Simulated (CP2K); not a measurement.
## Si under changes of volume

One of the cells (20.165 Å³/atom); the others are scaled copies at fixed shape and fractional positions:

```
CELL_PARAMETERS angstrom
3.84928 0.00000 0.00000
1.92464 3.33357 0.00000
1.92464 1.11119 3.14292
ATOMIC_POSITIONS crystal
Si 0.50000 0.50000 0.50000
Si 0.75000 0.75000 0.75000
```

- Program: CP2K 2026.2
- Functional: r2SCAN
- Potentials or basis: POTENTIAL_UZH Si GTH-SCAN-q4; TZVP-MOLOPT-SCAN-GTH basis
- Density cutoff: 9184 eV
- k mesh: 8 × 8 × 8
- Occupations: fermi-dirac, width 0.01 eV
- Spin: no spin polarisation

| volume (Å³/atom) | energy over the lowest point (meV/atom) | pressure (GPa) | gap on the mesh (eV) |
| --- | --- | --- | --- |
| 18.955 | 15.85 | 5.5 | 0.83 |
| 19.358 | 5.09 | 3.1 | 0.87 |
| 19.761 | 0.00 | 1.0 | 0.90 |
| 20.165 | 0.00 | -1.0 | 0.94 |
| 20.568 | 4.61 | -2.7 | 0.97 |
| 20.971 | 13.36 | -4.2 | 1.00 |
| 21.375 | ? | ? | ? |

Problem. What does the run at 21.375 Å³/atom give?

Solution. Energy over the lowest point 25.84 meV/atom; pressure -5.6 GPa; gap on the mesh 1.03 eV.

Worked out: A Birch-Murnaghan fit of order 3 (a polynomial in V^(-2/3)) to the other rows has its minimum at 19.96 Å³/atom with B0 = V·E''(V) = 95 GPa and B' = 4.1. It gives 25.88 meV/atom at 21.375 Å³/atom, against the run's 25.84, and -dE/dV = -5.7 GPa, against -5.6. A straight line through the other rows of the gap, of slope 1.68 eV per unit of ln V, extrapolates to 1.03 eV, against the run's 1.03.

Energies are extrapolated to zero smearing.

Caveats: the basis of atomic orbitals isn't converged, which shifts pressures, moduli and gaps.

A mesh can miss the band edges.

Time and hardware: 7 timed runs behind this (r2SCAN single point; inputs of 2 atoms) took 86 s to 2.1 min of wall time each (median 2 min), on one thread of Arm Neoverse N1. Launch command: `OMP_NUM_THREADS=1 cp2k.psmp -i si_eos.inp -o si_eos.out`. The hosts were shared with other jobs, which can slow a run.
